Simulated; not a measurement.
# F2H2NSTa: one molecule under many settings, part 2 of 2

Gaussian basis; the settings change from run to run. The steps go on from the part before.

### 7 revPBE/def2-mTZVPP

This run has multiplicity 3, D4 dispersion, relativity set to none.

The input, in.yaml:

```yaml
crystal:
  periodic: [false, false, false]
  atoms:
    - {symbol: N, position_ang: [-0.893768, 0.631677, 0.487755]}
    - {symbol: Ta, position_ang: [0.568116, -0.426256, -0.248754]}
    - {symbol: F, position_ang: [2.162262, -0.005608, 0.637636]}
    - {symbol: F, position_ang: [0.203612, -2.248942, -0.027678]}
    - {symbol: S, position_ang: [0.662821, 0.109741, -2.334642]}
    - {symbol: H, position_ang: [-1.171591, 0.585886, 1.459881]}
    - {symbol: H, position_ang: [-1.470252, 1.285502, -0.019799]}
basis:
  gaussian: {orbitals: def2-mTZVPP}
magnetization: {spin_polarized: true, initial_magnetization: 2}
hamiltonian: {xc: {name: revPBE}, dispersion: d4, pseudopotentials: {relativity: none}}
output: {forces: true}
```

Run with:

```console
$ dft run in.yaml --threads 4 --pin off --events-out ev --progress --plain --max-ram 10444MiB
```

Log:

```text
Functional definition: revPBE
  name "revPBE"
  cite "Zhang & Yang, Phys. Rev. Lett. 80, 890 (1998) doi:10.1103/PhysRevLett.80.890"
  cite "Perdew, Burke & Ernzerhof, Phys. Rev. Lett. 77, 3865 (1996) doi:10.1103/PhysRevLett.77.3865"
  parameter kappa = 1.245
  parameter beta = 0.06672455060314922
  exchange = pbe_x(kappa = kappa, mu = beta*pi^2/3)
  correlation = pbe_c(beta = beta)
1159 factors; their error is unknown
mean field evaluation 1: about -19334.3145 eV, gradient 5.9e1 eV
mean field evaluation 2: about -19255.6258 eV, gradient 1.4e2 eV
mean field evaluation 4: about -19340.2289 eV, gradient 2.8e1 eV
mean field evaluation 8: about -19346.4455 eV, gradient 3.2e0 eV
mean field evaluation 16: about -19346.6060 eV, gradient 2.6e-1 eV
mean field evaluation 32: about -19346.2840 eV, gradient 4.2e0 eV
mean field evaluation 64: about -19346.4824 eV, gradient 2.1e0 eV
mean field evaluation 96: about -19346.4543 eV, gradient 2.4e-1 eV
mean field -19346.62428868 eV, -710.9753289959 hartree, gradient 5.0e-6 eV, S^2 2.005260; 10 other end points of the search recorded, 0 dependent functions left out
the calculation of the forces begins
reference -19346.62432927 eV, -710.9753304877 hartree; 29, 27 occupied and 116, 118 virtual orbitals, 1159 factors
Total energy: -19347.02549539 eV, -710.9900730707 hartree
Atom 0 at    -0.893768     0.631677     0.487755 Å, force     0.115605    -0.093153    -0.026182 eV/Å
Atom 1 at     0.568116    -0.426256    -0.248754 Å, force    -0.173867    -1.481672     5.507859 eV/Å
Atom 2 at     2.162262    -0.005608     0.637636 Å, force     1.184326     0.671886     0.482438 eV/Å
Atom 3 at     0.203612    -2.248942    -0.027678 Å, force    -0.560713    -1.326882    -0.110359 eV/Å
Atom 4 at     0.662821     0.109741    -2.334642 Å, force     0.208150     1.615908    -6.060808 eV/Å
Atom 5 at    -1.171591     0.585886     1.459881 Å, force    -0.283167     0.119045     0.432425 eV/Å
Atom 6 at    -1.470252     1.285502    -0.019799 Å, force    -0.490333     0.494870    -0.225373 eV/Å
Dipole moment:    -0.323149     0.251416     0.103479 e Å
```

Run time: 14 s. Hardware: 4 threads of Arm Neoverse V2, shared host; peak memory 0.41 GiB.

Largest force 6.276 eV/Å, dipole 2.03 D, ⟨S²⟩ 2.005.

### 8 PBE0-DH/def2-TZVP

Set apart from the defaults: multiplicity 3, high accuracy.

in.yaml: that of step 7 with these lines changed.

```diff
@@ -11,5 +11,6 @@
 basis:
-  gaussian: {orbitals: def2-mTZVPP}
+  gaussian: {orbitals: def2-TZVP}
 magnetization: {spin_polarized: true, initial_magnetization: 2}
-hamiltonian: {xc: {name: revPBE}, dispersion: d4, pseudopotentials: {relativity: none}}
+hamiltonian: {xc: {name: PBE0-DH}}
+accuracy: high
 output: {forces: true}
```

Same command.

Log:

```text
Functional definition: PBE0-DH
  name "PBE0-DH"
  cite "Brémond & Adamo, J. Chem. Phys. 135, 024106 (2011) doi:10.1063/1.3604569"
  cite "Perdew, Burke & Ernzerhof, Phys. Rev. Lett. 77, 3865 (1996) doi:10.1103/PhysRevLett.77.3865"
  parameter a = 1/2
  parameter c = 1/8
  exchange = (1 - a)*pbe_x + a*exact_x
  correlation = (1 - c)*pbe_c + c*(mp2_os + mp2_ss)
3126 factors; integrals over basis functions are off by at most 7.6e-7 eV
mean field evaluation 1: about -19324.2147 eV, gradient 4.7e1 eV
mean field evaluation 2: about -19324.2149 eV, gradient 4.7e1 eV
mean field evaluation 4: about -19330.3932 eV, gradient 1.6e1 eV
mean field evaluation 8: about -19331.7725 eV, gradient 6.7e-1 eV
mean field evaluation 16: about -19331.7775 eV, gradient 2.4e-2 eV
mean field evaluation 32: about -19331.9952 eV, gradient 4.2e-2 eV
mean field evaluation 64: about -19331.8840 eV, gradient 1.5e0 eV
mean field evaluation 96: about -19331.9169 eV, gradient 1.4e0 eV
mean field -19331.99532842 eV, -710.4377246223 hartree, gradient 1.9e-8 eV, S^2 2.009647; 8 other end points of the search recorded, 0 dependent functions left out
8 core orbitals not correlated: weight in the atoms' cores, before any rotation towards them, 1.000 or more for the frozen orbitals, at most 0.000 for the correlated occupied ones
reference -19331.99533073 eV, -710.4377247071 hartree; 21, 19 occupied and 153, 155 virtual orbitals, 3126 factors
second order -39.28882791 eV of doubles, -0.00000000 eV of singles
the calculation of the forces begins
Total energy: -19336.90643421 eV, -710.6182044314 hartree
Atom 0 at    -0.893768     0.631677     0.487755 Å, force    -0.008916     0.015572    -0.026570 eV/Å
Atom 1 at     0.568116    -0.426256    -0.248754 Å, force     0.040755    -1.810021     5.983365 eV/Å
Atom 2 at     2.162262    -0.005608     0.637636 Å, force     0.402870     0.501515     0.030754 eV/Å
Atom 3 at     0.203612    -2.248942    -0.027678 Å, force    -0.411042    -0.430784    -0.245753 eV/Å
Atom 4 at     0.662821     0.109741    -2.334642 Å, force     0.184411     1.527988    -5.694619 eV/Å
Atom 5 at    -1.171591     0.585886     1.459881 Å, force    -0.089311     0.116855    -0.130895 eV/Å
Atom 6 at    -1.470252     1.285502    -0.019799 Å, force    -0.118767     0.078876     0.083718 eV/Å
Dipole moment:    -0.342867     0.277702     0.072884 e Å
```

It took 85 s on 4 threads of Arm Neoverse V2, shared host; peak memory 1.4 GiB.

Largest force 6.251 eV/Å, dipole 2.15 D, ⟨S²⟩ 2.010.

### 9 HF/def2-SVP

Set apart from the defaults: high accuracy.

in.yaml: that of step 8 with these lines changed.

```diff
@@ -11,6 +11,4 @@
 basis:
-  gaussian: {orbitals: def2-TZVP}
-magnetization: {spin_polarized: true, initial_magnetization: 2}
-hamiltonian: {xc: {name: PBE0-DH}}
+  gaussian: {orbitals: def2-SVP}
+hamiltonian: {xc: {name: HF}}
 accuracy: high
-output: {forces: true}
```

Same command.

Log:

```text
Functional definition: HF
  name "HF"
  cite "Fock, Z. Phys. 61, 126 (1930) doi:10.1007/BF01340294"
  parent pbe
  exchange = exact_x
  correlation = 0
2215 factors; integrals over basis functions are off by at most 4.2e-9 eV
mean field evaluation 1: about -19266.8874 eV, gradient 5.6e1 eV
mean field evaluation 2: about -19267.0330 eV, gradient 5.6e1 eV
mean field evaluation 4: about -19273.7883 eV, gradient 6.1e0 eV
mean field evaluation 8: about -19273.9249 eV, gradient 5.6e-1 eV
mean field evaluation 16: about -19273.9266 eV, gradient 1.2e-8 eV
mean field -19273.92655182 eV, -708.3037364428 hartree, gradient 1.9e-8 eV, S^2 0.000000; 0 other end points of the search recorded, 0 dependent functions left out
reference -19273.92655182 eV, -708.3037364428 hartree; 28, 28 occupied and 74, 74 virtual orbitals, 2215 factors
Total energy: -19273.92655182 eV, -708.3037364428 hartree
```

It took 1.1 s on 4 threads of Arm Neoverse V2, shared host; peak memory 0.41 GiB.

### 10 PBEsol/def2-mTZVP

Options: atoms shaken by 0.15 Å, D4 dispersion.

The input, in.yaml:

```yaml
crystal:
  periodic: [false, false, false]
  atoms:
    - {symbol: N, position_ang: [-0.916192, 0.920261, 0.361197]}
    - {symbol: Ta, position_ang: [0.688035, -0.700732, -0.416736]}
    - {symbol: F, position_ang: [2.031403, 0.000757, 0.600193]}
    - {symbol: F, position_ang: [0.316669, -1.867468, -0.207458]}
    - {symbol: S, position_ang: [0.681404, 0.354040, -2.543446]}
    - {symbol: H, position_ang: [-1.294355, 0.402589, 1.157309]}
    - {symbol: H, position_ang: [-1.427676, 1.481545, 0.107319]}
basis:
  gaussian: {orbitals: def2-mTZVP}
hamiltonian: {xc: {name: PBEsol}, dispersion: d4}
```

Launched as before.

Log:

```text
Functional definition: PBEsol
  name "PBEsol"
  cite "Perdew et al., Phys. Rev. Lett. 100, 136406 (2008) doi:10.1103/PhysRevLett.100.136406"
  cite "Perdew, Burke & Ernzerhof, Phys. Rev. Lett. 77, 3865 (1996) doi:10.1103/PhysRevLett.77.3865"
  parent pbesol
  exchange = pbesol_x
  correlation = pbesol_c
1075 factors; their error is unknown
mean field evaluation 1: about -19255.4152 eV, gradient 1.0e2 eV
mean field evaluation 2: about -18986.5476 eV, gradient 2.9e2 eV
mean field evaluation 4: about -19203.0678 eV, gradient 1.3e2 eV
mean field evaluation 8: about -19276.5963 eV, gradient 3.0e0 eV
mean field evaluation 16: about -19276.5914 eV, gradient 3.5e-3 eV
mean field -19276.59141840 eV, -708.4016684833 hartree, gradient 3.4e-5 eV, S^2 0.000000; 0 other end points of the search recorded, 0 dependent functions left out
reference -19276.59146009 eV, -708.4016700153 hartree; 28, 28 occupied and 93, 93 virtual orbitals, 1075 factors
Total energy: -19276.64931691 eV, -708.4037962142 hartree
```

It took 0.9 s on 4 threads of Arm Neoverse V2, shared host; peak memory 0.41 GiB.

### 11 The runs in one table

```
              level  charge  multiplicity               geometry  functions  energy (eV)   time
B3LYP5/x2c-TZVPPall       0             1  relaxed, point charge        260  -442527.805   21 s
 SVWN5/ANO-RCC-VTZP       0             1                relaxed        256  -442167.563  4.8 s
 r2SCAN50/def2-TZVP       0             1                 shaken        182   -19344.066  3.6 s
    SPW92/def2-SVPD      -1             2                relaxed        144   -19255.399  3.5 s
  r2SCANh/def2-TZVP       1             2                relaxed        182   -19340.011   31 s
 revPBE/def2-mTZVPP       0             3                relaxed        145   -19347.025   14 s
  PBE0-DH/def2-TZVP       0             3                relaxed        182   -19336.906   85 s
        HF/def2-SVP       0             1                relaxed        102   -19273.927  1.1 s
  PBEsol/def2-mTZVP       0             1                 shaken        121   -19276.649  0.9 s
```

### 12 Outcome

The summary covers parts 1 to 2.

| quantity | value |
| --- | --- |
| runs | 9 |
| quickest | PBEsol/def2-mTZVP, 0.9 s |
| slowest | PBE0-DH/def2-TZVP, 85 s |
| spread of total energies, same state and geometry | 422893.6 eV |

**Reading.** Run time spans a factor of 94, from PBEsol/def2-mTZVP to PBE0-DH/def2-TZVP. The jobs differ in tasks and options as well as level. The totals spread over 422894 eV; they can't be compared across methods or bases. Some of these runs are scalar-relativistic and others not, which shifts the totals of all-electron atoms past neon by several eV an atom and more; core potentials, where a basis has them, take the core out of the total altogether.
